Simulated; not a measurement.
# AsH3− (quartet): correlated methods under varied settings, part 2 of 2

Gaussian basis; the settings change from run to run.

### Step 7. CCSDT(Q) on UHF/cc-pVDZ

Contents of in.yaml:

```yaml
crystal:
  periodic: [false, false, false]
  atoms:
    - {symbol: As, position_ang: [0.000876, 0.001210, -0.032186]}
    - {symbol: H, position_ang: [1.290149, -0.018626, 0.833597]}
    - {symbol: H, position_ang: [-0.688608, 1.100075, 0.821809]}
    - {symbol: H, position_ang: [-0.666628, -1.171365, 0.737039]}
basis:
  gaussian: {orbitals: cc-pVDZ, fitting: {mean_field: def2-universal-jkfit}}
total_charge: -1
magnetization: {spin_polarized: true, initial_magnetization: 3}
correlation: {method: ccsdt_q, electrons: outside_noble_gas}
scf: {lower_state_search: off}
output: {forces: true}
```

On the command line:

```sh
$ dft run in.yaml --threads 1 --pin off --events-out ev --progress --plain --max-ram 2393MiB
```

The program printed (excerpt; [...] marks lines left out):

```text
Functional definition: HF
  name "HF"
  cite "Fock, Z. Phys. 61, 126 (1930) doi:10.1007/BF01340294"
  parent pbe
[...]
320 factors; integrals over basis functions are off by at most 4.1e-1 eV
[...]
mean field -60833.89965611 eV, -2235.6045776639 hartree, gradient 1.4e-6 eV, S^2 3.766859; 0 other end points of the search recorded, 0 dependent functions left out
14 core orbitals not correlated: weight in the atoms' cores, before any rotation towards them, 1.000 or more for the frozen orbitals, at most 0.000 for the correlated occupied ones
reference -60833.89965611 eV, -2235.6045776639 hartree; 6, 3 occupied and 22, 25 virtual orbitals, 320 factors
second order -3.07131103 eV of doubles, -0.00000000 eV of singles
cycle   1  -3.61204926 eV  change   -5.4e-1 eV  update   6.0e-2
[...]
cycle  15  -3.93784475 eV  change   -7.8e-8 eV  update   1.8e-7
perturbative correction -0.00357221 eV, -0.0001312762 hartree
[...]
Total energy: -60837.84107306 eV, -2235.7494220654 hartree
Atom 0 at     0.000876     0.001210    -0.032186 Å, force     0.104538     0.144412    -3.842514 eV/Å
Atom 1 at     1.290149    -0.018626     0.833597 Å, force     1.885952    -0.031525     1.333717 eV/Å
Atom 2 at    -0.688608     1.100075     0.821809 Å, force    -1.011337     1.606474     1.316459 eV/Å
Atom 3 at    -0.666628    -1.171365     0.737039 Å, force    -0.979152    -1.719361     1.192337 eV/Å
Dipole moment:     0.009789     0.013523    -0.359824 e Å
Checks for a lower state left out: starts, cluster_reference, orbital_swaps, neighbouring_geometries, increment
```

Wall time 35 s (1 thread of Arm Neoverse V1, shared host); peak memory 0.44 GiB.

From the report: ⟨S²⟩ of the determinant 3.767 (pure quartet: 3.75); correlation -3.9414 eV; T1 0.014; largest double amplitude 0.07.

### Step 8. BCCD on UHF/def2-mTZVP

Contents of in.yaml:

```yaml
crystal:
  periodic: [false, false, false]
  atoms:
    - {symbol: As, position_ang: [0.000876, 0.001210, -0.032186]}
    - {symbol: H, position_ang: [1.290149, -0.018626, 0.833597]}
    - {symbol: H, position_ang: [-0.688608, 1.100075, 0.821809]}
    - {symbol: H, position_ang: [-0.666628, -1.171365, 0.737039]}
basis:
  gaussian: {orbitals: def2-mTZVP}
total_charge: -1
magnetization: {spin_polarized: true, initial_magnetization: 3}
correlation: {method: bccd, electrons: valence}
scf: {lower_state_search: light}
```

Launched as before.

The program printed (excerpt; [...] marks lines left out):

```text
Functional definition: HF
  name "HF"
  cite "Fock, Z. Phys. 61, 126 (1930) doi:10.1007/BF01340294"
  parent pbe
[...]
484 factors; integrals over basis functions are off by at most 4.4e-4 eV
[...]
mean field -60834.78147239 eV, -2235.6369838144 hartree, gradient 5.0e-6 eV, S^2 3.764065; 13 other end points of the search recorded, 0 dependent functions left out
determinant -60834.78147239 eV, -2235.6369838144 hartree, with singles and doubles -60840.76674258 eV, -2235.8569384368 hartree
determinant -60834.14332264 eV, -2235.6135322436 hartree, with singles and doubles -60840.51323485 eV, -2235.8476221996 hartree
determinant -60834.12455596 eV, -2235.6128425810 hartree, with singles and doubles -60840.50959847 eV, -2235.8474885651 hartree
determinant -60832.14596824 eV, -2235.5401308232 hartree, with singles and doubles -60838.62122023 eV, -2235.7780919448 hartree
[...]
determinant -60831.75289985 eV, -2235.5256858263 hartree, with singles and doubles -60838.45461901 eV, -2235.7719694630 hartree
determinant -60834.78147239 eV, -2235.6369838144 hartree, with singles and doubles -60840.76720869 eV, -2235.8569555662 hartree
determinant -60834.14332264 eV, -2235.6135322436 hartree, with singles and doubles -60840.51412695 eV, -2235.8476549836 hartree
determinant -60834.12455596 eV, -2235.6128425810 hartree, with singles and doubles -60840.51058967 eV, -2235.8475249912 hartree
9 core orbitals not correlated: weight in the atoms' cores, before any rotation towards them, 1.000 or more for the frozen orbitals, at most 0.000 for the correlated occupied ones
reference -60834.78147239 eV, -2235.6369838144 hartree; 11, 8 occupied and 25, 28 virtual orbitals, 484 factors
second order -5.48449101 eV of doubles, -0.00000000 eV of singles
cycle   1  -5.97269451 eV  change    1.3e-2 eV  update   4.8e-3
[...]
cycle   7  -5.97089161 eV  change   -7.6e-6 eV  update   1.4e-5
Total energy: -60840.75236400 eV, -2235.8564100338 hartree
```

Wall time 12 s (1 thread of Arm Neoverse V1, shared host).

From the report: ⟨S²⟩ of the determinant 3.764 (pure quartet: 3.75); correlation -5.9709 eV; largest double amplitude 0.05.

### Step 9. CISD/aug-cc-pVDZ

Contents of in.yaml:

```yaml
crystal:
  periodic: [false, false, false]
  atoms:
    - {symbol: As, position_ang: [0.000876, 0.001210, -0.032186]}
    - {symbol: H, position_ang: [1.290149, -0.018626, 0.833597]}
    - {symbol: H, position_ang: [-0.688608, 1.100075, 0.821809]}
    - {symbol: H, position_ang: [-0.666628, -1.171365, 0.737039]}
basis:
  gaussian: {orbitals: aug-cc-pVDZ}
total_charge: -1
magnetization: {spin_polarized: false, initial_magnetization: 3}
correlation: {active_space: {ras: {orbitals: [3, 3, 43], electrons: 9, max_holes: 2, max_particles: 2}, fixed_orbitals: true}}
accuracy: high
```

Launched as before.

The program printed (excerpt; [...] marks lines left out):

```text
Functional definition: HF
  name "HF"
  cite "Fock, Z. Phys. 61, 126 (1930) doi:10.1007/BF01340294"
  parent pbe
[...]
1251 factors; integrals over basis functions are off by at most 4.5e-9 eV
[...]
mean field -60835.80641107 eV, -2235.6746496162 hartree, gradient 9.4e-8 eV, S^2 3.750000; 13 other end points of the search recorded, 0 dependent functions left out
reference -60835.80641107 eV, -2235.6746496162 hartree; 20, 17 occupied and 43, 46 virtual orbitals, 1251 factors
state -60839.91163057 eV, -2235.8255136503 hartree
Total energy: -60839.91163057 eV, -2235.8255136503 hartree
```

It took 17 s on 1 thread of Arm Neoverse V1, shared host.

From the report: 225,640 determinants.

### Step 10. CCSD/aug-cc-pVDZ

Contents of in.yaml:

```yaml
crystal:
  periodic: [false, false, false]
  atoms:
    - {symbol: As, position_ang: [0.000876, 0.001210, -0.032186]}
    - {symbol: H, position_ang: [1.290149, -0.018626, 0.833597]}
    - {symbol: H, position_ang: [-0.688608, 1.100075, 0.821809]}
    - {symbol: H, position_ang: [-0.666628, -1.171365, 0.737039]}
basis:
  gaussian: {orbitals: aug-cc-pVDZ}
total_charge: -1
magnetization: {spin_polarized: true, initial_magnetization: 3}
hamiltonian: {xc: {name: r2SCAN}}
correlation: {method: ccsd, electrons: valence, diis_vectors: 12}
scf: {omitted_lower_state_checks: [cluster_reference]}
output: {forces: true}
```

Same command.

The program printed (excerpt; [...] marks lines left out):

```text
Functional definition: r2SCAN
  name "r2SCAN"
  cite "Furness, Kaplan, Ning, Perdew & Sun, J. Phys. Chem. Lett. 11, 8208 (2020) doi:10.1021/acs.jpclett.0c02405"
  cite "Furness, Kaplan, Ning, Perdew & Sun, J. Phys. Chem. Lett. 11, 9248 (2020) doi:10.1021/acs.jpclett.0c03077"
  parent r2scan
[...]
675 factors; integrals over basis functions are off by at most 9.0e-4 eV
[...]
mean field -60882.84540419 eV, -2237.4033007293 hartree, gradient 1.1e-6 eV, S^2 3.757020; 6 other end points of the search recorded, 0 dependent functions left out
9 core orbitals not correlated: weight in the atoms' cores, before any rotation towards them, 1.000 or more for the frozen orbitals, at most 0.000 for the correlated occupied ones
reference -60835.44472094 eV, -2235.6613577491 hartree; 11, 8 occupied and 43, 46 virtual orbitals, 675 factors
second order -4.34651769 eV of doubles, -0.33312129 eV of singles
cycle   1  -4.99129431 eV  change   -3.2e-1 eV  update   6.6e-2
[...]
cycle   9  -5.21742056 eV  change    1.1e-8 eV  update   2.9e-8
[...]
WARN: the results are in doubt because the forces break the atoms' symmetry
Total energy: -60840.66214150 eV, -2235.8530944183 hartree
Atom 0 at     0.000876     0.001210    -0.032186 Å, force     2.315170     0.017357     0.226263 eV/Å
Atom 1 at     1.290149    -0.018626     0.833597 Å, force     0.134244     0.038833    -1.029220 eV/Å
Atom 2 at    -0.688608     1.100075     0.821809 Å, force    -1.234080     0.967011     0.437381 eV/Å
Atom 3 at    -0.666628    -1.171365     0.737039 Å, force    -1.215333    -1.023200     0.365577 eV/Å
Dipole moment:    -0.008266     0.009504    -0.256868 e Å
In doubt: the forces break the atoms' symmetry
Checks for a lower state left out: cluster_reference
```

It took 89 s on 1 thread of Arm Neoverse V1, shared host; peak memory 0.37 GiB.

From the report: ⟨S²⟩ of the determinant 3.757 (pure quartet: 3.75); correlation -5.2174 eV; T1 0.026; largest double amplitude 0.05. The orbitals are Kohn-Sham ones, so correlation energy and T1 don't compare with those on Hartree-Fock orbitals. The program marks this result as in doubt; its last lines say why.

### Step 11. All runs side by side

Where basis and cores are those of an earlier UCCSDT(Q)/aug-cc-pVDZ run (-60840.3499 eV), and the records show the same count of frozen orbitals and kind of state, the miss against it is given; a blank cell means that this couldn't be shown. † marks a result that the program doubts.

| level | correlated | functions | energy (eV) | from UCCSDT(Q) (meV) | time |
| --- | --- | --- | --- | --- | --- |
| MP2 on ROHF/aug-cc-pVDZ † | outside noble gas | 63 | -60839.3634 | 986.5 | 16 s |
| CASSCF(9,7)/STO-3G (mean of several states) |  | 21 | -60145.2315 |  | 1.4 s |
| MP2 on UHF/def2-SVPD (beside a point charge) | valence | 62 | -60836.1212 |  | 7.5 s |
| CCSD(T) on UHF/cc-pVDZ (beside a point charge) | outside noble gas | 42 | -60839.2905 |  | 7.5 s |
| CCSDT on UHF/6-31G* | outside noble gas | 41 | -60829.4985 |  | 16 s |
| CCSDT(Q) on UHF/cc-pVDZ | outside noble gas | 42 | -60837.8411 |  | 35 s |
| BCCD on UHF/def2-mTZVP | valence | 45 | -60840.7524 |  | 12 s |
| CISD/aug-cc-pVDZ | outside noble gas | 63 | -60839.9116 | 438.3 | 17 s |
| CCSD/aug-cc-pVDZ (on r2SCAN orbitals) † | valence | 63 | -60840.6621 |  | 89 s |

### Step 12. Summary of results

What follows sums up all 2 parts.

```
quantity                                               value
    runs                                                   9
quickest  CASSCF(9,7)/STO-3G (mean of several states), 1.4 s
 slowest       CCSD/aug-cc-pVDZ (on r2SCAN orbitals) †, 89 s
```

Total energies in different bases, with other cores or another treatment of relativity can't be set against each other. «valence» and «outside noble gas» are the program's key words; the logs give how many orbitals each freezes, and for Ga to Kr the 3d shell needn't follow the word's plain sense. CCSD/aug-cc-pVDZ (on r2SCAN orbitals) † took 65 times as long as CASSCF(9,7)/STO-3G (mean of several states); the jobs differ in more than the method. Among the correlated runs with a miss given, it spans +438 to +986 meV.
